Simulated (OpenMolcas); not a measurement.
# Au⁶⁺ among point charges: CASSCF and CASPT2 levels and susceptibility, part 2 of 2

How does a field of 2 point charges split the states of Au⁶⁺, and what χT follows?

OpenMolcas 26.06; ANO-RCC-VDZP, DKH2, active space 5 electrons in 5 orbitals (5d), orbitals: per spin and parity. Surroundings: 2 point charges of -1 e arranged as a linear pair (D∞h), 2.06 Å from the ion.

## (7) CASPT2: IPEA 0.25, imaginary shift 0.1 (closed shells correlated: 5s 5p)

File a.inp:

```
>>> COPY JOB001 $Project.JobIph
&CASPT2
Multistate=1 1
Frozen=14 16
IPEA=0.25
Imaginary=0.1
MaxIter=60
WThr=0.0 0.3 0.05
PrWF=0.5
NoMix
>>> COPY JOB002 $Project.JobIph
&CASPT2
Multistate=24 1 2 3 4 5 6 7 8 9 10 11 12 13 14 15 16 17 18 19 20 21 22
23 24
NoMult
Frozen=14 16
IPEA=0.25
Imaginary=0.1
MaxIter=60
WThr=0.0 0.3 0.05
PrWF=0.5
NoMix
>>> COPY JOB003 $Project.JobIph
&CASPT2
Multistate=75 1 2 3 4 5 6 7 8 9 10 11 12 13 14 15 16 17 18 19 20 21 22
23 24 25 26 27 28 29 30 31 32 33 34 35 36 37 38 39 40 41 42 43 44 45 46
47 48 49 50 51 52 53 54 55 56 57 58 59 60 61 62 63 64 65 66 67 68 69 70
71 72 73 74 75
NoMult
Frozen=14 16
IPEA=0.25
Imaginary=0.1
MaxIter=60
WThr=0.0 0.3 0.05
PrWF=0.5
NoMix
```

The program printed:

```text
Orbital specifications:
      -----------------------

      Symmetry species                           1   2
                                                ag  au
      Frozen orbitals                           14  16
      Inactive orbitals                          1   3
      Active orbitals                            5   0
      Secondary orbitals                         7  13
      Deleted orbitals                           0   0
      Number of basis functions                 27  32
Type of calculation                        SS-CASPT2
      Fock operator                              state-specific
      IPEA shift                                 0.25
      Real shift                                 0.00
      Imaginary shift                            0.10
      The input orbitals will be transformed to quasi-canonical
Reference energy:      -18988.0271597905
      E2 (Non-variational):      -0.1459831921
      Shift correction:          -0.0000505185
      E2 (Variational):          -0.1460337106
      Total energy:          -18988.1731935011
      Residual norm:              0.0000005478
      Reference weight:           0.97419
      Contributions to the CASPT2 correlation energy
      Active & Virtual Only:         -0.0314143374
      One Inactive Excited:          -0.0775384565
      Two Inactive Excited:          -0.0370303982
::    CASPT2 Root  1     Total energy: -18988.17319350
Orbital specifications:
      -----------------------

      Symmetry species                           1   2
                                                ag  au
      Frozen orbitals                           14  16
      Inactive orbitals                          1   3
      Active orbitals                            5   0
      Secondary orbitals                         7  13
      Deleted orbitals                           0   0
      Number of basis functions                 27  32
Type of calculation                        SS-CASPT2
      Fock operator                              state-specific
      IPEA shift                                 0.25
      Real shift                                 0.00
      Imaginary shift                            0.10
      The input orbitals will be transformed to quasi-canonical
Reference energy:      -18987.8884602552
      E2 (Non-variational):      -0.1533764602
      Shift correction:          -0.0000561442
      E2 (Variational):          -0.1534326044
      Total energy:          -18988.0418928597
      Residual norm:              0.0000002343
      Reference weight:           0.97253
      Contributions to the CASPT2 correlation energy
      Active & Virtual Only:         -0.0337769823
      One Inactive Excited:          -0.0824620161
      Two Inactive Excited:          -0.0371374618
Reference energy:      -18987.8884602552
      E2 (Non-variational):      -0.1533576441
      Shift correction:          -0.0000561391
      E2 (Variational):          -0.1534137832
      Total energy:          -18988.0418740385
      Residual norm:              0.0000002341
      Reference weight:           0.97253
      Contributions to the CASPT2 correlation energy
      Active & Virtual Only:         -0.0337779168
      One Inactive Excited:          -0.0824422610
      Two Inactive Excited:          -0.0371374663
::    CASPT2 Root  1     Total energy: -18988.04189286
::    CASPT2 Root  2     Total energy: -18988.04187404
::    CASPT2 Root  3     Total energy: -18988.03980814
::    CASPT2 Root  4     Total energy: -18988.03980749
::    CASPT2 Root  5     Total energy: -18988.03715746
::    CASPT2 Root  6     Total energy: -18988.03715746
::    CASPT2 Root  7     Total energy: -18988.03403183
::    CASPT2 Root  8     Total energy: -18988.03422119
::    CASPT2 Root  9     Total energy: -18988.03428541
::    CASPT2 Root 10     Total energy: -18988.02992835
::    CASPT2 Root 11     Total energy: -18988.02992835
::    CASPT2 Root 12     Total energy: -18988.01574614
::    CASPT2 Root 13     Total energy: -18988.01574620
::    CASPT2 Root 14     Total energy: -18988.01641180
::    CASPT2 Root 15     Total energy: -18988.00556846
::    CASPT2 Root 16     Total energy: -18987.99347439
::    CASPT2 Root 17     Total energy: -18987.99347439
::    CASPT2 Root 18     Total energy: -18987.94649323
::    CASPT2 Root 19     Total energy: -18987.94080958
::    CASPT2 Root 20     Total energy: -18987.94080958
::    CASPT2 Root 21     Total energy: -18987.94029096
::    CASPT2 Root 22     Total energy: -18987.94029097
::    CASPT2 Root 23     Total energy: -18987.92862380
::    CASPT2 Root 24     Total energy: -18987.92862362
Orbital specifications:
      -----------------------

      Symmetry species                           1   2
                                                ag  au
      Frozen orbitals                           14  16
      Inactive orbitals                          1   3
      Active orbitals                            5   0
      Secondary orbitals                         7  13
      Deleted orbitals                           0   0
      Number of basis functions                 27  32
Type of calculation                        SS-CASPT2
      Fock operator                              state-specific
      IPEA shift                                 0.25
      Real shift                                 0.00
      Imaginary shift                            0.10
      The input orbitals will be transformed to quasi-canonical
Reference energy:      -18987.8212626044
      E2 (Non-variational):      -0.1526289781
      Shift correction:          -0.0000543592
      E2 (Variational):          -0.1526833373
      Total energy:          -18987.9739459417
      Residual norm:              0.0000001206
      Reference weight:           0.97277
      Contributions to the CASPT2 correlation energy
      Active & Virtual Only:         -0.0309904674
      One Inactive Excited:          -0.0895043835
      Two Inactive Excited:          -0.0321341272
Reference energy:      -18987.8211076394
      E2 (Non-variational):      -0.1529942120
      Shift correction:          -0.0000549812
      E2 (Variational):          -0.1530491932
      Total energy:          -18987.9741568326
      Residual norm:              0.0000001232
      Reference weight:           0.97261
      Contributions to the CASPT2 correlation energy
      Active & Virtual Only:         -0.0311222054
      One Inactive Excited:          -0.0896915171
      Two Inactive Excited:          -0.0321804896
::    CASPT2 Root  1     Total energy: -18987.97394594
::    CASPT2 Root  2     Total energy: -18987.97415683
::    CASPT2 Root  3     Total energy: -18987.97415683
::    CASPT2 Root  4     Total energy: -18987.97388455
::    CASPT2 Root  5     Total energy: -18987.97388470
::    CASPT2 Root  6     Total energy: -18987.97348989
::    CASPT2 Root  7     Total energy: -18987.97348989
::    CASPT2 Root  8     Total energy: -18987.97341762
::    CASPT2 Root  9     Total energy: -18987.97342557
::    CASPT2 Root 10     Total energy: -18987.97270908
::    CASPT2 Root 11     Total energy: -18987.97271555
::    CASPT2 Root 12     Total energy: -18987.97088740
::    CASPT2 Root 13     Total energy: -18987.97088740
::    CASPT2 Root 14     Total energy: -18987.96004406
::    CASPT2 Root 15     Total energy: -18987.96004406
::    CASPT2 Root 16     Total energy: -18987.95922587
::    CASPT2 Root 17     Total energy: -18987.95920673
::    CASPT2 Root 18     Total energy: -18987.95699495
::    CASPT2 Root 19     Total energy: -18987.95597071
::    CASPT2 Root 20     Total energy: -18987.95252345
::    CASPT2 Root 21     Total energy: -18987.95252262
::    CASPT2 Root 22     Total energy: -18987.94857589
::    CASPT2 Root 23     Total energy: -18987.94857732
::    CASPT2 Root 24     Total energy: -18987.95030570
::    CASPT2 Root 25     Total energy: -18987.95030570
::    CASPT2 Root 26     Total energy: -18987.94702788
::    CASPT2 Root 27     Total energy: -18987.94702548
::    CASPT2 Root 28     Total energy: -18987.94409179
::    CASPT2 Root 29     Total energy: -18987.94408420
::    CASPT2 Root 30     Total energy: -18987.94218704
```

This run took 6.7 s in all on 1 thread of Arm Neoverse V2, shared host.

SS-CASPT2: lowest energy less the reference's lowest, -0.1460 hartree; reference weights 0.967 to 0.974.

States without spin-orbit coupling:

| state | degeneracy | E (cm-1) | free-ion L (%) |
| --- | --- | --- | --- |
| 6Sigma | 1 | 0 | S (100) |
| 4Delta | 2 | 28819 | G (88) |
| 4Phi | 2 | 29275 | G (95) |
| 4Pi | 2 | 29856 | G (95) |
| 4Gamma | 2 | 30494 | G (100) |
| 4Sigma | 1 | 30542 | G (100) |
| 4Pi | 2 | 31443 | P (56) |
| 4Sigma | 1 | 34410 | P (100) |
| 4Delta | 2 | 34556 | D (85) |
| 4Sigma | 1 | 36789 | D (100) |
| 4Pi | 2 | 39444 | D (54) |
| 2Pi | 2 | 43683 | I (97) |
| 2Sigma | 1 | 43730 | I (97) |
| 2Gamma | 2 | 43743 | I (92) |
| 2H | 2 | 43830 | I (93) |
| 2Delta | 2 | 43845 | I (97) |
| 2Phi | 2 | 44001 | I (96) |
| 2I | 2 | 44401 | I (100) |
| 2Pi | 2 | 46781 | D (64) |
| 2Delta | 2 | 46963 | D (56) |
| 2Sigma | 1 | 47450 | F (85) |
| 2Sigma | 1 | 47675 | D (98) |
| 2Phi | 2 | 48432 | F (96) |
| 2Pi | 2 | 48918 | F (47) |

With spin-orbit coupling:

| E (cm-1) | Degeneracy | 2S+1 | g |
| --- | --- | --- | --- |
| 0 | 2 | 6 | 0.00 0.00 9.29 |
| 570 | 2 | 6 | 0.00 0.00 5.65 |
| 850 | 2 | 6 | 1.90 5.69 5.69 |
| 17800 | 2 | 4 | 0.00 0.00 5.91 |
| 20630 | 2 | 4 | 0.00 0.00 3.48 |
| 22950 | 2 | 4 | 1.22 3.04 3.04 |
| 26180 | 2 | 4 | 0.00 0.00 8.85 |
| 26880 | 2 | 4 | 0.00 0.00 3.25 |
| 28640 | 2 | 4 | 0.00 0.00 5.74 |
| 29600 | 2 | 4 | 0.00 0.00 11.35 |
| 29900 | 2 | 4 | 0.60 3.34 3.34 |
| 30110 | 2 | 4 | 0.00 0.00 8.72 |
| 30550 | 2 | 4 | 0.00 0.00 6.52 |
| 31060 | 2 | 4 | 0.00 0.00 3.13 |
| 31170 | 2 | 4 | 0.00 0.00 4.17 |
| 31210 | 2 | 4 | 1.09 6.21 6.21 |
| 31740 | 2 | 4 | 0.84 1.70 1.70 |
| 31760 | 2 | 4 | 0.00 0.00 13.18 |
| 32340 | 2 | 4 | 0.00 0.00 5.86 |
| 33280 | 2 | 4 | 1.07 1.79 1.79 |
| 33310 | 2 | 4 | 0.00 0.00 3.54 |
| 33850 | 2 | 4 | 0.00 0.00 9.93 |
| 34050 | 2 | 4 | 0.00 0.00 4.30 |
| 34220 | 2 | 4 | 0.00 0.00 6.74 |

Powder χT (cm³ K/mol): 2.70 at 2 K, 2.71 at 5 K, 2.73 at 10 K, 2.75 at 20 K, 2.83 at 50 K, 2.97 at 100 K, 3.10 at 150 K, 3.21 at 200 K, 3.31 at 250 K, 3.40 at 300 K.

## (8) The methods side by side

A. CASSCF
B. SS-CASPT2, IPEA 0.25, imaginary shift 0.1 (closed shells correlated: 5s 5p)

```
method  ground state  first gap with spin-orbit (cm-1)  χT at 300 K
     A        6Sigma                             476.0         3.57
     B        6Sigma                             565.8         3.40
```

## (9) Summary of results

The summary covers parts 1 to 2.

| quantity | value |
| --- | --- |
| method | SS-CASPT2, IPEA 0.25, imaginary shift 0.1 (closed shells correlated: 5s 5p) |
| spin-free ground state | 6Sigma, 1-fold in its orbital part |
| lowest level | 2-fold, g = 0.00, 0.00, 9.29 |
| next level | 565.8 cm⁻¹ |
| χT at 300 K | 3.40 cm³ K/mol |
| effective moment at 300 K | 5.21 μB |

Cost by method:

```
                                              method  time of its own steps  time with the reference
                                           A. CASSCF                   21 s                     21 s
B. SS-CASPT2, IPEA 0.25, imaginary shift 0.1, +5s 5p                  6.7 s                     28 s
```

Times are of one thread on a shared host.

What this shows: The spin-free ground state (6Sigma) comes to 100 % from free-ion S terms and keeps the highest spin of the shell. χT at 300 K is 3.40, against 4.39 cm³ K/mol for the spin alone, so spin-orbit coupling lowers it. An active space of the d shell alone favours high spin; real ions in strong fields can be low spin. CASPT2 does not keep the components of a term degenerate, and the means are used. The field of point charges can differ much from that of real complexes. With metal d orbitals alone active, the gaps between spin states are rough; where two lie within a few thousand cm-1, their order is open. This is an electrostatic model: the charges have no orbitals.
